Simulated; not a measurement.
## Molecular dynamics of K2SbF5

Input file:

```yaml
crystal:
  lattice:
    - [3.174219, -6.700613, 0.0]
    - [3.174219, 6.700613, 0.0]
    - [0.0, 0.0, 6.652945]
  atoms:
    - { symbol: K, position: [0.2437164, 0.7562836, 0.25] }
    - { symbol: K, position: [0.7562836, 0.2437164, 0.75] }
    - { symbol: K, position: [0.4403168, 0.5596832, 0.75] }
    - { symbol: K, position: [0.5596832, 0.4403168, 0.25] }
    - { symbol: Sb, position: [0.9118381, 0.0881619, 0.25] }
    - { symbol: Sb, position: [0.0881619, 0.9118381, 0.75] }
    - { symbol: F, position: [0.1182566, 0.3560831, 0.4665912] }
    - { symbol: F, position: [0.3560831, 0.1182566, 0.5334088] }
    - { symbol: F, position: [0.8817434, 0.6439169, 0.9665912] }
    - { symbol: F, position: [0.6439169, 0.8817434, 0.0334088] }
    - { symbol: F, position: [0.8817434, 0.6439169, 0.5334088] }
    - { symbol: F, position: [0.6439169, 0.8817434, 0.4665912] }
    - { symbol: F, position: [0.2372146, 0.7627854, 0.75] }
    - { symbol: F, position: [0.7627854, 0.2372146, 0.25] }
    - { symbol: F, position: [0.3560831, 0.1182566, 0.9665912] }
    - { symbol: F, position: [0.1182566, 0.3560831, 0.0334088] }
basis:
  ecutwfc: 420.0
kpoints:
  mp_grid: { grid: [2, 2, 2] }
hamiltonian:
  xc: pbe
scf:
  occupations: { method: fermi_dirac, width: 0.05 }
  lower_state_search: "off"
md:
  timestep: 2
  n_steps: 400
  ensemble: nvt_nose_hoover
  temperature: 1500.0
  initial_velocities: maxwell_boltzmann
  seed: 154282
  nose_hoover: { tau: 100.0, chain_length: 1 }
```

Command:

```bash
$ dft run input.yaml --threads 2 --pin off --max-ram 5120MiB --backend cpu --events-out ev --progress --plain --runs-dir out
```

It starts from an unrelaxed structure (largest force component 0.62 eV/Å).

Output, in part (step lines):

```
md step     0: t =     0.00 fs  T =  1500.0 K  F+E_penalty+E_count = -27217.90431459 eV  E_kin = 2.908350 eV  conserved = -27214.99596461 eV  (8 SCF iters)
md step     1: t =     2.00 fs  T =  1474.3 K  F+E_penalty+E_count = -27217.85394534 eV  E_kin = 2.858485 eV  conserved = -27214.99546502 eV  (8 SCF iters)
md step     2: t =     4.00 fs  T =  1426.7 K  F+E_penalty+E_count = -27217.76104616 eV  E_kin = 2.766203 eV  conserved = -27214.99489514 eV  (8 SCF iters)
md step     3: t =     6.00 fs  T =  1361.5 K  F+E_penalty+E_count = -27217.63402444 eV  E_kin = 2.639907 eV  conserved = -27214.99432275 eV  (8 SCF iters)
md step     4: t =     8.00 fs  T =  1283.4 K  F+E_penalty+E_count = -27217.48167704 eV  E_kin = 2.488444 eV  conserved = -27214.99377508 eV  (8 SCF iters)
md step     5: t =    10.00 fs  T =  1196.8 K  F+E_penalty+E_count = -27217.31267256 eV  E_kin = 2.320553 eV  conserved = -27214.99325490 eV  (5 SCF iters)
md step     6: t =    12.00 fs  T =  1106.1 K  F+E_penalty+E_count = -27217.13541057 eV  E_kin = 2.144701 eV  conserved = -27214.99275640 eV  (5 SCF iters)
md step     7: t =    14.00 fs  T =  1015.6 K  F+E_penalty+E_count = -27216.95803144 eV  E_kin = 1.969070 eV  conserved = -27214.99227762 eV  (4 SCF iters)
[... lines left out ...]
md step   399: t =   798.00 fs  T =  1622.1 K  F+E_penalty+E_count = -27214.97494939 eV  E_kin = 3.145153 eV  conserved = -27214.99231270 eV  (5 SCF iters)
md step   400: t =   800.00 fs  T =  1642.4 K  F+E_penalty+E_count = -27214.97048822 eV  E_kin = 3.184480 eV  conserved = -27214.99209878 eV  (8 SCF iters)
```

The steps, from the saved trajectory:

| time (fs) | T (K) | potential energy less start (eV) | conserved less start (meV/atom) |
| --- | --- | --- | --- |
| 0 | 1500 | 0.000 | 0.00 |
| 26 | 673 | 1.628 | 0.32 |
| 52 | 843 | 1.411 | 0.18 |
| 78 | 539 | 2.185 | 0.29 |
| 104 | 940 | 1.680 | 0.16 |
| 130 | 1243 | 1.653 | 0.16 |
| 156 | 899 | 2.945 | 0.49 |
| 182 | 1982 | 1.814 | 0.27 |
| 208 | 1854 | 3.258 | 0.44 |
| 234 | 2051 | 3.802 | 0.44 |
| 260 | 2037 | 4.826 | 0.64 |
| 286 | 2326 | 4.956 | 0.59 |
| 312 | 2785 | 4.574 | 0.38 |
| 338 | 2412 | 5.346 | 0.68 |
| 364 | 2429 | 4.958 | 0.48 |
| 390 | 1644 | 5.924 | 0.88 |
| 416 | 2333 | 3.726 | 0.47 |
| 442 | 1576 | 4.213 | 0.40 |
| 468 | 1361 | 3.950 | 0.30 |
| 494 | 1456 | 3.131 | 0.25 |
| 520 | 845 | 3.768 | 0.46 |
| 546 | 905 | 3.317 | 0.28 |
| 572 | 1030 | 2.850 | 0.27 |
| 598 | 1106 | 2.484 | 0.12 |
| 624 | 1099 | 2.411 | 0.03 |
| 650 | 988 | 2.626 | 0.21 |
| 676 | 1197 | 2.316 | 0.25 |
| 702 | 1155 | 2.553 | 0.21 |
| 728 | 1036 | 2.990 | 0.30 |
| 754 | 1225 | 2.951 | 0.39 |
| 780 | 1166 | 3.488 | 0.51 |

The run went to its last step. The conserved energy stayed within 0.93 meV per atom of its start (net change 0.24 meV per atom), so the integration is sound. The mean temperature of the second half is 17 % below the set value. A run of 0.8 ps of so small a system gives no equilibrium averages. Limits of this set-up: coarse k mesh.

Mean squared displacements from the first frame to the last, about the centre of mass: K 0.31 Å², Sb 0.06 Å², F 3.15 Å².

Last frame:

```xyz
16
Lattice="3.1742 -6.7006 0.0000 3.1742 6.7006 0.0000 0.0000 0.0000 6.6529" Properties=species:S:1:pos:R:3
K 2.440 3.531 1.623
K 3.422 -3.505 5.288
K 3.600 0.580 5.130
K 2.677 -0.980 1.742
Sb 3.047 -5.640 1.875
Sb 3.270 5.325 4.988
F 0.811 5.346 3.707
F 1.560 -0.225 3.843
F 5.516 -3.068 6.003
F 4.424 1.354 0.706
F 5.592 -0.794 1.010
F 5.368 1.025 3.764
F 3.720 3.845 3.861
F 2.927 -3.664 1.540
F 1.800 -1.911 6.067
F 1.370 0.882 0.436
```

Run time: 15 min on 2 threads of Intel(R) Xeon(R) Platinum 8488C (Sapphire Rapids), on a shared host, peak memory 0.83 GiB.
